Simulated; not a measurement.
**MoP4: rattled cells and further scans**

The task, for MoP4: see what random moves of the atoms cost and map the energy as atom 7 (P) is pushed off its site.

Method: DFT PBEsol, scalar-relativistic, plane waves, PAW.

### Step 1. Starting point

It takes space group C2/c (No. 15, monoclinic). Conventional cell: a = 5.294 Å, b = 11.114 Å, c = 5.778 Å, α = 90.00°, β = 110.51°, γ = 90.00°. Around Mo (site symmetry 2) lie 6 P at 2.38 to 2.45 Å. P (site symmetry 1) is surrounded by 2 P at 2.20 to 2.23 Å and 2 Mo at 2.38 to 2.45 Å. P (site symmetry 1) has 3 P at 2.21 to 2.23 Å and 1 Mo at 2.42 Å in its first shell of neighbours.

Coordinates:

```xyz
10
Lattice="2.6469 -5.5572 0.0048 2.6469 5.5572 0.0048 -2.0342 0.0000 5.4080" Properties=species:S:1:pos:R:3 pbc="T T T"
Mo    2.1383   -4.9131    1.3568
Mo    1.1212    4.9131    4.0608
P     0.0874    1.0628    3.6910
P     2.1551    1.0628    4.4307
P     3.1722   -1.0628    1.7267
P     1.1045   -1.0628    0.9869
P     1.0803    2.4476    1.0305
P     3.1964    2.4476    1.6832
P     2.1793   -2.4476    4.3872
P     0.0632   -2.4476    3.7345
```

This cell was relaxed beforehand with the same method: volume 15.92 Å³/atom, gap on the mesh none (metal).

### Step 2. The reference cell

The reference gives a free energy of -15719.4299 eV, pressure -0.01 GPa, largest force 0.006 eV/Å and gap on the mesh none (metal). It was computed beforehand with the settings of the runs below.

### Step 3. Setting up rattled cells

All atoms are moved at random with no net shift, in some cells together with a random strain.

### Step 4. rms move = 0.080 Å

input.yaml

```yaml
crystal:
  lattice:
    - [2.5791208102, -5.5508421275, -0.0214497566]
    - [2.6884537856, 5.6030228927, 0.1000766924]
    - [-1.953446005, 0.039121291, 5.2810224142]
  atoms:
    - { symbol: Mo, position: [0.9312785134, 0.0551585961, 0.2491307061] }
    - { symbol: Mo, position: [0.0557962041, 0.9386713793, 0.7589867901] }
    - { symbol: P, position: [0.1833296137, 0.3816240331, 0.6603396782] }
    - { symbol: P, position: [0.6282952727, 0.8146763197, 0.8277522853] }
    - { symbol: P, position: [0.8090532327, 0.6308206595, 0.3156704187] }
    - { symbol: P, position: [0.3730221677, 0.1742685088, 0.1818310962] }
    - { symbol: P, position: [0.0537039071, 0.4990092417, 0.1917894225] }
    - { symbol: P, position: [0.5068698753, 0.9479069118, 0.3154179982] }
    - { symbol: P, position: [0.9686849745, 0.5206007092, 0.8184768358] }
    - { symbol: P, position: [0.489966239, 0.0372636407, 0.6806047689] }
basis:
  ecutwfc: 420
kpoints:
  mp_grid: { grid: [10, 10, 8] }
hamiltonian:
  xc: pbesol
scf:
  occupations: { method: gaussian, width: 0.15 }
output:
  forces: true
  stress: true
  eigenvalues: true
```

Launch:

```bash
$ dft run input.yaml --threads 2 --pin off --max-ram 5120MiB --backend cpu --events-out ev --progress --plain --runs-dir out
```

What it wrote (excerpt; [...] marks lines left out):

```text
Warning: RAYON_NUM_THREADS=2 ignored (pool sized by the plan → 2); use --threads N
[...]
Pseudopotentials: kind: paw
Pseudopotential: Mo, paw, valence charge 14, recommended cutoff 420 eV (normal), Mo.paw
Pseudopotential: P, paw, valence charge 5, recommended cutoff 420 eV (normal), P.paw
Functional definition: PBEsol
[...]
Crystal: 10 atoms, lattice volume = 155.963 Å³
Basis set: ecut = 420 eV, 3041 PW (Γ), exchange–correlation on 90×90×80 points (8 copies of the dense FFT grid, shifted against one another)
Bands: 44, of which v1, the nominal top of the filled ones, is band 34 counted from 1 (33 counted from 0)
Symmetry: 1 space group operations
Space group: P1 (ITA 1), of the structure as read, at distance tolerance 5.4e-5 Å
k-points: 404 of 800 (time reversal used)
[...]
SCF iter   1: F=—  HF=-15718.787335 eV  |F-HF|=—  |Δ(HF+E_count)|=         —  Δρ=7.18e-3  dr2=1.01e-1  ethr=1.77e-3  ⟨swp⟩=8.1  Hψ=89157  notcnv=0
[...]
SCF iter   7: F=-15718.776111 eV  HF=-15718.776111 eV  |F-HF|=3.31e-9  |Δ(HF+E_count)|=   3.08e-8  Δρ=2.97e-6  dr2=2.04e-8  ethr=1.47e-10  ⟨swp⟩=11.9  Hψ=89253  notcnv=0
[...]
SCF converged after 7 iterations
Free energy (F): -15718.776111 eV
[...]
E sigma→0 (E₀):  -15718.769616 eV
Entropy (-TS):   -0.012990 eV (-1.299 meV/atom)
Fermi energy:    12.320582 eV
[...]
--- Forces (eV/Å), atoms counted from 1 ---
  atom   1  Mo     0.64794366    -0.96190267     0.24857762
  atom   2  Mo     0.95464527     0.19466555    -1.09098679
  atom   3  P     -0.50096566    -0.59346230     1.54411358
  atom   4  P     -0.25124670     0.35439557    -1.19264640
  atom   5  P     -0.58719188    -0.70561747     0.15596204
  atom   6  P      0.47350911     0.69020405     0.20287860
  atom   7  P      0.10361130    -0.05041937     0.45658318
  atom   8  P     -0.43655437    -0.23690270    -0.75105809
[...]
--- Stress (GPa, compression-positive) ---
        1.147491      -2.712819      -1.805077
       -2.712819       1.624394      -1.899536
       -1.805076      -1.899536      10.863496
  P = ⅓ Tr σ = 4.5451 GPa (45.451 kbar)
--- Band table (eV; the first three rows and the last of 404) ---
[...]
```

Run time: 55 s. Hardware: 2 threads of Intel Xeon 6975P-C (Granite Rapids), shared host; peak memory 1.9 GiB.

### Step 5. rms move = 0.472 Å

input.yaml

```yaml
crystal:
  lattice:
    - [2.636312928, -5.5646623156, -0.0073570192]
    - [2.6158155197, 5.5549229231, 0.0196316806]
    - [-2.0155424488, 0.0168835141, 5.416725484]
  atoms:
    - { symbol: Mo, position: [1.0381314493, 0.1761780858, 0.2936195198] }
    - { symbol: Mo, position: [-0.0437137976, 0.840208426, 0.7585948003] }
    - { symbol: P, position: [0.1810188758, 0.3860387633, 0.7393291647] }
    - { symbol: P, position: [0.6351299871, 0.8649516002, 0.7909045911] }
    - { symbol: P, position: [0.8066091506, 0.5557719474, 0.4005269755] }
    - { symbol: P, position: [0.3942271717, 0.2649769707, 0.1430903474] }
    - { symbol: P, position: [0.0265532712, 0.4527073152, 0.1071961653] }
    - { symbol: P, position: [0.5725143186, 0.9807641998, 0.2472815837] }
    - { symbol: P, position: [0.890230252, 0.4562501897, 0.8169001564] }
    - { symbol: P, position: [0.4992993213, 0.0221525019, 0.7025566959] }
basis:
  ecutwfc: 420
kpoints:
  mp_grid: { grid: [10, 10, 8] }
hamiltonian:
  xc: pbesol
scf:
  occupations: { method: gaussian, width: 0.15 }
output:
  forces: true
  stress: true
  eigenvalues: true
```

Launch:

```bash
$ dft run input.yaml --threads 2 --pin off --max-ram 5120MiB --backend cpu --events-out ev --progress --plain --runs-dir out
```

What it wrote (excerpt; [...] marks lines left out):

```text
Warning: RAYON_NUM_THREADS=2 ignored (pool sized by the plan → 2); use --threads N
[...]
[... 4 set-up lines as earlier in the session ...]
[...]
Crystal: 10 atoms, lattice volume = 158.308 Å³
Basis set: ecut = 420 eV, 3097 PW (Γ), exchange–correlation on 90×90×80 points (8 copies of the dense FFT grid, shifted against one another)
Bands: 44, of which v1, the nominal top of the filled ones, is band 34 counted from 1 (33 counted from 0)
[... 2 set-up lines as earlier in the session ...]
k-points: 404 of 800 (time reversal used)
[...]
SCF converged after 8 iterations
Free energy (F): -15706.227178 eV
[...]
E sigma→0 (E₀):  -15706.198579 eV
Entropy (-TS):   -0.057198 eV (-5.720 meV/atom)
Fermi energy:    11.669699 eV
[...]
--- Forces (eV/Å), atoms counted from 1 ---
  atom   1  Mo    -2.85679325    -0.95370607     1.17103901
  atom   2  Mo     6.62001341    -1.36340481     2.05481653
  atom   3  P      0.72910071    -1.31349303    -1.39203283
  atom   4  P     -5.15468799   -12.54571670     4.82892845
  atom   5  P      1.55070655    -0.57330324    -3.02919183
  atom   6  P     -0.92389089    -0.98094318    -1.63164616
  atom   7  P      0.77085636    -3.83820969    12.95786167
  atom   8  P     -2.03907897     1.39753732     0.20174974
[...]
--- Stress (GPa, compression-positive) ---
       13.279064       1.853073      -1.381081
        1.853073      42.728819     -16.190005
       -1.381081     -16.190004      30.203004
  P = ⅓ Tr σ = 28.7370 GPa (287.370 kbar)
--- Band table (eV; the first three rows and the last of 404) ---
[...]
```

Run time: 61 s. Hardware: 2 threads of Intel Xeon 6975P-C (Granite Rapids), shared host; peak memory 2 GiB.

### Step 6. Point rms move = 0.046 Å

input.yaml

```yaml
crystal:
  lattice:
    - [2.4308030049, -5.3478256617, 0.3447479531]
    - [2.6414501282, 5.4477448185, -0.1284123007]
    - [-1.7377348994, -0.2687810875, 5.2938403859]
  atoms:
    - { symbol: Mo, position: [0.9393290158, 0.0565974492, 0.2530556315] }
    - { symbol: Mo, position: [0.0520613142, 0.9378673891, 0.7499889421] }
    - { symbol: P, position: [0.1831129105, 0.3819982897, 0.6810187638] }
    - { symbol: P, position: [0.6291257876, 0.8244750605, 0.8153709303] }
    - { symbol: P, position: [0.820112812, 0.6284062823, 0.3255650546] }
    - { symbol: P, position: [0.3789753105, 0.1778743963, 0.1717683774] }
    - { symbol: P, position: [0.0541139411, 0.4939882866, 0.1887774153] }
    - { symbol: P, position: [0.5024417153, 0.9330767756, 0.3160559993] }
    - { symbol: P, position: [0.9453713911, 0.50991591, 0.8098009508] }
    - { symbol: P, position: [0.4953558019, 0.0558001607, 0.6885979348] }
basis:
  ecutwfc: 420
kpoints:
  mp_grid: { grid: [10, 10, 8] }
hamiltonian:
  xc: pbesol
scf:
  occupations: { method: gaussian, width: 0.15 }
output:
  forces: true
  stress: true
  eigenvalues: true
```

Launch:

```bash
$ dft run input.yaml --threads 2 --pin off --max-ram 5120MiB --backend cpu --events-out ev --progress --plain --runs-dir out
```

What it wrote (excerpt; [...] marks lines left out):

```text
Warning: RAYON_NUM_THREADS=2 ignored (pool sized by the plan → 2); use --threads N
[...]
[... 4 set-up lines as earlier in the session ...]
[...]
Crystal: 10 atoms, lattice volume = 146.626 Å³
Basis set: ecut = 420 eV, 2871 PW (Γ), exchange–correlation on 80×90×80 points (8 copies of the dense FFT grid, shifted against one another)
Bands: 44, of which v1, the nominal top of the filled ones, is band 34 counted from 1 (33 counted from 0)
[... 1 set-up line as earlier in the session ...]
Space group: P1 (ITA 1), of the structure as read, at distance tolerance 5.3e-5 Å
k-points: 404 of 800 (time reversal used)
[...]
SCF converged after 7 iterations
Free energy (F): -15717.616519 eV
[...]
E sigma→0 (E₀):  -15717.609917 eV
Entropy (-TS):   -0.013204 eV (-1.320 meV/atom)
Fermi energy:    13.189596 eV
[...]
--- Forces (eV/Å), atoms counted from 1 ---
  atom   1  Mo     0.60249730    -0.68664142    -1.03797682
  atom   2  Mo     1.47817514    -0.35769716     0.90238526
  atom   3  P      0.49571189    -1.52625314    -0.84892685
  atom   4  P     -1.72900518     1.30745189     0.56561633
  atom   5  P     -0.94882353     0.76578260     0.07166243
  atom   6  P      0.44172992    -0.52306778     0.51177630
  atom   7  P      0.18122127    -0.70483871    -0.32210120
  atom   8  P     -0.08059563     0.92492740    -1.57791650
[...]
--- Stress (GPa, compression-positive) ---
       19.868936     -13.782139      -7.632748
      -13.782139      24.880554      11.315033
       -7.632748      11.315033       6.808605
  P = ⅓ Tr σ = 17.1860 GPa (171.860 kbar)
--- Band table (eV; the first three rows and the last of 404) ---
[...]
```

It took 51 s on 2 threads of Intel Xeon 6975P-C (Granite Rapids), shared host; peak memory 1.8 GiB.

[end of part 1 of 2]
